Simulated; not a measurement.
# BeSnP2: a jump into a vacancy on the Be sites, part 3 of 3

Aim: for BeSnP2, estimate the barrier for vacancy migration on the Be sites.

DFT PBEsol, scalar-relativistic, plane waves, PAW. The steps go on from the part before.

## (5) Relaxing the state after the jump

Contents of input.yaml:

```yaml
crystal:
  lattice:
    - [-2.6862993047, -2.6862993047, 5.4102047162]
    - [-2.6862993047, -2.6862993047, -5.4102047162]
    - [5.3725986094, -5.3725986094, 0.0]
  atoms:
    - { symbol: Be, position: [1.0, 0.5, 0.25] }
    - { symbol: Be, position: [0.5, 0.0, 0.75] }
    - { symbol: Be, position: [0.5, 0.5, 0.0] }
    - { symbol: Sn, position: [0.5, 1.0, 0.25] }
    - { symbol: Sn, position: [1.0, 0.5, 0.75] }
    - { symbol: Sn, position: [0.5, 0.5, 0.5] }
    - { symbol: Sn, position: [0.0, 0.0, 0.0] }
    - { symbol: P, position: [0.6526092159, 0.9026092159, 0.5276092159] }
    - { symbol: P, position: [0.1526092159, 0.4026092159, 0.0276092159] }
    - { symbol: P, position: [0.0973907841, 0.8473907841, 0.2776092159] }
    - { symbol: P, position: [0.5973907841, 0.3473907841, 0.7776092159] }
    - { symbol: P, position: [0.1526092159, 0.9026092159, 0.7223907841] }
    - { symbol: P, position: [0.6526092159, 0.4026092159, 0.2223907841] }
    - { symbol: P, position: [0.0973907841, 0.3473907841, 0.4723907841] }
    - { symbol: P, position: [0.5973907841, 0.8473907841, 0.9723907841] }
basis:
  ecutwfc: 420
kpoints:
  mp_grid: { grid: [4, 4, 4] }
hamiltonian:
  xc: pbesol
scf:
  occupations: { method: gaussian, width: 0.05 }
output:
  forces: true
  stress: true
  eigenvalues: true
relax:
  adjacent_minimum: "off"
  f_tol: 0.02
  max_steps: 50
```

Run with:

```sh
dft run input.yaml --threads 4 --pin off --max-ram 9216MiB --backend cpu --events-out ev --progress --plain --runs-dir out
```

The program printed, cut to the lines that bear on the results:

```text
Warning: output.stress: scf.convergence.dr2_threshold = 1e-7 eV (the SCF's general default) is looser than the 1.5e-9 eV advised for a printed stress (1e-10 eV for each atom of the cell: 15). What an SCF threshold leaves in a stress goes as its square root, and in the free energy as the [...]
Warning: RAYON_NUM_THREADS=4 ignored (pool sized by the plan → 4); use --threads N
[...]
Pseudopotentials: kind: paw
Pseudopotential: Be, paw, valence charge 2, recommended cutoff 420 eV (normal), Be.paw
Pseudopotential: Sn, paw, valence charge 14, recommended cutoff 420 eV (normal), Sn.paw
[...]
    - { symbol: P, position: [0.6726344702211862, 0.9144218988638917, 0.5246749711075297] }
    - { symbol: P, position: [0.14925390756747886, 0.3996768179278, 0.028883373869151463] }
    - { symbol: P, position: [0.09664015403013787, 0.848343857708697, 0.2958610672981647] }
    - { symbol: P, position: [0.5961208649079099, 0.35183043557403537, 0.7760509159564568] }
    - { symbol: P, position: [0.15165614229130286, 0.9033598459698621, 0.7041389327018353] }
    - { symbol: P, position: [0.6481695644259645, 0.40387913509208995, 0.22394908404354294] }
    - { symbol: P, position: [0.08557810113610811, 0.3273655297788137, 0.47532502889247014] }
    - { symbol: P, position: [0.6003231820721997, 0.850746092432521, 0.9711166261308484] }
```

Run time: 48 s. Hardware: 4 threads of Arm Neoverse V2, shared host; peak memory 1 GiB.

Relaxation path:

```
step  E - E(step 1) (eV/cell)  largest force component (eV/Å)
   1                   0.0000                          0.3601
   2                  -0.1070                          0.1735
   3                  -0.1222                          0.0386
   4                  -0.1227                          0.0094
```

Step 1 is the start.

## (6) Half-way on the straight line, unrelaxed

Contents of input.yaml:

```yaml
crystal:
  lattice:
    - [-2.6862993047, -2.6862993047, 5.4102047162]
    - [-2.6862993047, -2.6862993047, -5.4102047162]
    - [5.3725986094, -5.3725986094, 0.0]
  atoms:
    - { symbol: Be, position: [0.9965463153, 0.4989035166, 0.252525432] }
    - { symbol: Be, position: [0.2548673529, 0.0042327431, 0.6250001401] }
    - { symbol: Be, position: [0.4965463721, 0.4989037, -0.0025255721] }
    - { symbol: Sn, position: [0.5038572768, 0.9952583185, 0.2514187026] }
    - { symbol: Sn, position: [0.9969744798, 0.503909925, 0.7485812974] }
    - { symbol: Sn, position: [0.4969742982, 0.5039097574, 0.5014186222] }
    - { symbol: Sn, position: [0.0038575312, -0.0047415869, -0.0014186222] }
    - { symbol: P, position: [0.6621451862, 0.9088907216, 0.5352681017] }
    - { symbol: P, position: [0.1487118508, 0.4017781027, 0.0274671797] }
    - { symbol: P, position: [0.0984816424, 0.8495450151, 0.2873723591] }
    - { symbol: P, position: [0.590849471, 0.3395979375, 0.7753629451] }
    - { symbol: P, position: [0.1621453514, 0.9088908844, 0.7147319792] }
    - { symbol: P, position: [0.648711696, 0.4017780021, 0.2225327166] }
    - { symbol: P, position: [0.0908493568, 0.3395978679, 0.4746370217] }
    - { symbol: P, position: [0.5984818189, 0.8495450952, 0.9626276969] }
basis:
  ecutwfc: 420
kpoints:
  mp_grid: { grid: [4, 4, 4] }
hamiltonian:
  xc: pbesol
scf:
  occupations: { method: gaussian, width: 0.05 }
output:
  forces: true
  stress: true
  eigenvalues: true
```

Run with:

```sh
dft run input.yaml --threads 4 --pin off --max-ram 9216MiB --backend cpu --events-out ev --progress --plain --runs-dir out
```

The program printed, cut to the lines that bear on the results:

```text
Warning: RAYON_NUM_THREADS=4 ignored (pool sized by the plan → 4); use --threads N
[...]
[... 5 set-up lines as earlier in the session ...]
[...]
Crystal: 15 atoms, lattice volume = 312.329 Å³
[...]
  atom   5  Sn     0.91409955     0.56767637     0.34839915
  atom   6  Sn    -0.17457470    -0.01586235    -0.20035642
  atom   7  Sn     1.27117135    -0.33234669    -0.40677020
  atom   8  P     -0.09533910    -0.16494867    -0.29571264
[...]
--- Stress (GPa, compression-positive) ---
       47.512391       1.176513       1.070384
        1.176513      -2.655584       0.061941
        1.070383       0.061940      -1.858332
  P = ⅓ Tr σ = 14.3328 GPa (143.328 kbar)
--- Band table (eV; the first three rows and the last of 36) ---
[...]
```

Run time: 1.8 min. Hardware: 4 threads of Arm Neoverse V2, shared host; peak memory 1 GiB.

## (7) Band of images

The two relaxed ends go in as crystal.atoms and final_atoms; 3 inner images and the ends make 5 in all. The order of the saddle is not checked (order_check: false).

Contents of input.yaml:

```yaml
crystal:
  lattice:
    - [-2.6862993047, -2.6862993047, 5.4102047162]
    - [-2.6862993047, -2.6862993047, -5.4102047162]
    - [5.3725986094, -5.3725986094, 0.0]
  atoms:
    - { symbol: Be, position: [0.9973254384, 0.5026745616, 0.25] }
    - { symbol: Be, position: [0.0048671773, 0.0042326785, 0.5050511442] }
    - { symbol: Be, position: [0.4957673215, 0.4951328227, -0.0050511442] }
    - { symbol: Sn, position: [0.5083902878, 0.9916097122, 0.25] }
    - { symbol: Sn, position: [0.9928558843, 0.5071441157, 0.75] }
    - { symbol: Sn, position: [0.5010928208, 0.5006752905, 0.5028372444] }
    - { symbol: Sn, position: [-0.0006752905, -0.0010928208, -0.0028372444] }
    - { symbol: P, position: [0.6516559021, 0.9033595443, 0.5458612324] }
    - { symbol: P, position: [0.1481697941, 0.4038793875, 0.0260509855] }
    - { symbol: P, position: [0.1003231309, 0.8507461724, 0.2788836508] }
    - { symbol: P, position: [0.5855780771, 0.3273654394, 0.7746749743] }
    - { symbol: P, position: [0.1726345606, 0.9144219229, 0.7253250257] }
    - { symbol: P, position: [0.6492538276, 0.3996768691, 0.2211163492] }
    - { symbol: P, position: [0.0961206125, 0.3518302059, 0.4739490145] }
    - { symbol: P, position: [0.5966404557, 0.8483440979, 0.9541387676] }
basis:
  ecutwfc: 420
kpoints:
  mp_grid: { grid: [4, 4, 4] }
hamiltonian:
  xc: pbesol
scf:
  occupations: { method: gaussian, width: 0.05 }
output:
  forces: true
neb:
  images: 3
  f_tol: 0.05
  max_iterations: 60
  order_check: false
  final_atoms:
    - { symbol: Be, position: [0.9957671923, 0.4951324715, 0.255050864] }
    - { symbol: Be, position: [0.5048675285, 0.0042328077, 0.744949136] }
    - { symbol: Be, position: [0.4973254228, 0.5026745772, 0.0] }
    - { symbol: Sn, position: [0.4993242658, 0.9989069247, 0.2528374052] }
    - { symbol: Sn, position: [1.0010930753, 0.5006757342, 0.7471625948] }
    - { symbol: Sn, position: [0.4928557757, 0.5071442243, 0.5] }
    - { symbol: Sn, position: [0.008390353, -0.008390353, 0.0] }
    - { symbol: P, position: [0.6726344702, 0.9144218989, 0.5246749711] }
    - { symbol: P, position: [0.1492539076, 0.3996768179, 0.0288833739] }
    - { symbol: P, position: [0.096640154, 0.8483438577, 0.2958610673] }
    - { symbol: P, position: [0.5961208649, 0.3518304356, 0.776050916] }
    - { symbol: P, position: [0.1516561423, 0.903359846, 0.7041389327] }
    - { symbol: P, position: [0.6481695644, 0.4038791351, 0.223949084] }
    - { symbol: P, position: [0.0855781011, 0.3273655298, 0.4753250289] }
    - { symbol: P, position: [0.6003231821, 0.8507460924, 0.9711166261] }
```

Run with:

```sh
dft run input.yaml --threads 4 --pin off --max-ram 9216MiB --backend cpu --events-out ev --progress --plain --runs-dir out
```

The program printed, cut to the lines that bear on the results:

```text
Warning: neb: disabling space-group detection — the band's intermediate images generally break the endpoint symmetry, so no spatial operation reduces the k-mesh or symmetrises the density, except that a semilocal band can use its path's symmetry ahead of convergence; time reversal is [...]
Warning: RAYON_NUM_THREADS=4 ignored (pool sized by the plan → 4); use --threads N
[...]
[... 3 set-up lines as earlier in the session ...]
[...]
k-points: 36 of 64 (time reversal used)
[...]
SCF iter   1: F=—  HF=-29991.082117 eV  |F-HF|=—  |Δ(HF+E_count)|=         —  Δρ=5.12e-3  dr2=1.98e-1  ethr=1.77e-3  ⟨swp⟩=8.5  Hψ=11703  notcnv=0  defer=156
[...]
NSCF: frozen V_eff on 36 k-points
NEB image 4
[...]
NSCF: frozen V_eff on 36 k-points
NEB end point (image 0): max|allowed force component| = 9.403e-3 eV/Å (the criterion of neb.relax_end_points is 1.000e-2)
NEB end point (image 4): max|allowed force component| = 9.403e-3 eV/Å (the criterion of neb.relax_end_points is 1.000e-2)
NEB image 1
[...]
NEB image 2
[...]
SCF iter  14: F=—  HF=-29959.838821 eV  |F-HF|=—  |Δ(HF+E_count)|=   2.18e-4  Δρ=2.24e-4  dr2=2.45e-4  ethr=2.26e-6  ⟨swp⟩=2.7  Hψ=2999  notcnv=0  defer=239
```

## (8) The output, continued: band between the two ends

The log, continued, cut to the lines that bear on the results:

```text
SCF iter  15: F=—  HF=-29959.838867 eV  |F-HF|=—  |Δ(HF+E_count)|=   4.55e-5  Δρ=9.84e-5  dr2=6.17e-5  ethr=2.40e-7  ⟨swp⟩=3.2  Hψ=3716  notcnv=0  defer=238
[...]
NEB image 3
[...]
NEB iter   1: max|band force component| = 9.449e1 eV/Å  barrier→ = 31.1856 eV  barrier← = 31.1856 eV  Δτ_max = 0.2000 Å  (54 SCF iters)
[...]
NEB iter   2: max|band force component| = 5.232e1 eV/Å  barrier→ = 15.2175 eV  barrier← = 15.2175 eV  Δτ_max = 0.2000 Å  (27 SCF iters)
NEB image 1
[...]
NEB image 2
[...]
NEB image 3
[...]
SCF iter   4: F=—  HF=-29989.240841 eV  |F-HF|=—  |Δ(HF+E_count)|=   8.18e-4  Δρ=2.69e-4  dr2=6.52e-4  ethr=3.89e-6  ⟨swp⟩=2.0  Hψ=3170  notcnv=0  defer=27
```

## (9) More of the same log: band between the two ends

Output, continued, cut to the lines that bear on the results:

```text
SCF iter   5: F=—  HF=-29989.240752 eV  |F-HF|=—  |Δ(HF+E_count)|=   8.87e-5  Δρ=9.55e-5  dr2=7.26e-5  ethr=6.39e-7  ⟨swp⟩=2.3  Hψ=3545  notcnv=0  defer=27
[...]
NEB iter   3: max|band force component| = 1.949e1 eV/Å  barrier→ = 5.7746 eV  barrier← = 5.7746 eV  Δτ_max = 0.1998 Å  (27 SCF iters)
[...]
NEB iter   7: max|band force component| = 1.661e0 eV/Å  barrier→ = 1.6023 eV  barrier← = 1.6023 eV  Δτ_max = 0.2000 Å  (25 SCF iters)
[...]
    - { symbol: P, position: [0.5752728946073977, 0.35845896573327884, 0.7461558637205387] }
    - { symbol: P, position: [0.22164733899623573, 0.8590356865413538, 0.8077063647828999] }
    - { symbol: P, position: [0.6619599350631684, 0.43487960212114424, 0.2071937983469829] }
    - { symbol: P, position: [0.10054447724507909, 0.3071299830933079, 0.48407393507369545] }
    - { symbol: P, position: [0.5314966659714186, 0.8360430401672567, 0.9273443381346524] }
```

It took 24 min on 4 threads of Arm Neoverse V2, shared host; peak memory 2.5 GiB.

## (10) The path

By iteration (highest image above the first end):

```tsv
iteration	largest band force (eV/Å)	highest image (eV)
1	94.493	31.186
2	52.322	15.218
3	19.489	5.775
4	9.691	3.290
5	4.024	2.082
6	1.799	1.748
7	1.661	1.602
8	1.360	1.385
9	0.690	1.230
10	0.437	1.217
11	0.473	1.280
12	0.275	1.267
13	0.128	1.243
14	0.050	1.238
15	0.107	1.237
16	0.116	1.237
17	0.132	1.237
18	0.016	1.237
```

The final band; the path length counts the moves of all atoms, and energies start from image 0:

```tsv
image	path (Å)	energy (eV)	atom 2: x, y, z (Å)
0	0.000	0.000	2.69, -2.74, 0.00
1	1.888	0.038	2.21, -3.31, 0.72
2	3.775	1.237	2.10, -4.13, 1.50
3	5.241	0.616	2.12, -5.09, 2.36
4	6.707	0.000	2.63, -5.37, 2.71
```

The highest image, positions (Å) and true forces (eV/Å):

```xyz
15
Lattice="-2.686 -2.686 5.410 -2.686 -2.686 -5.410 5.373 -5.373 0.000" Properties=species:S:1:pos:R:3:forces:R:3 pbc="T T T" image=2
Be   -2.589   -5.451    2.806    0.001    0.000   -0.001
Be    2.096   -4.127    1.499    0.000    0.002    0.003
Be   -2.716   -2.526   -0.083    0.000    0.001    0.001
Sn   -2.945   -5.252   -2.793    0.001   -0.002    0.000
Sn    0.167   -7.935    2.834   -0.001    0.003    0.001
Sn   -0.240   -5.386   -0.281    0.003    0.005    0.002
Sn    0.358   -0.094    0.110   -0.001   -0.002    0.001
P    -1.423   -7.011   -1.835   -0.001   -0.003   -0.001
P    -1.161   -1.575   -1.282    0.000    0.001    0.001
P    -0.837   -4.345   -3.927    0.001   -0.002   -0.001
P     1.501   -6.517    1.173   -0.001   -0.001    0.001
P     1.436   -7.243   -3.448   -0.002    0.001   -0.005
P    -1.833   -4.060    1.229    0.000   -0.001   -0.001
P     1.506   -3.696   -1.118    0.000   -0.001   -0.003
P     1.309   -8.656   -1.648    0.001    0.000    0.004
```

## (11) Results

What follows sums up all 3 parts.

| quantity | value |
| --- | --- |
| half-way point above the relaxed vacancy | 0.00 eV (the atom slid off) |
| straight-line midpoint, unrelaxed | 31.19 eV |
| highest image above the first end | 1.237 eV |
| above the second end | 1.237 eV |
| second end above the first | 0.000 eV |
| iterations | 18 |

Symmetry does not hold the atom half-way: it slid along the path while relaxing, so that start gives no barrier. The barrier reads 1.24 eV, 48 times kT at 300 K. Both ends have the same energy, as equivalent structures must. That the top is a first-order saddle was not checked. A cell of 15 atoms lets the vacancy feel its images, so the value is not converged with size. Where forces pass 15 eV/Å atoms stand far too close, the PAW spheres overlap strongly and those numbers are rough.
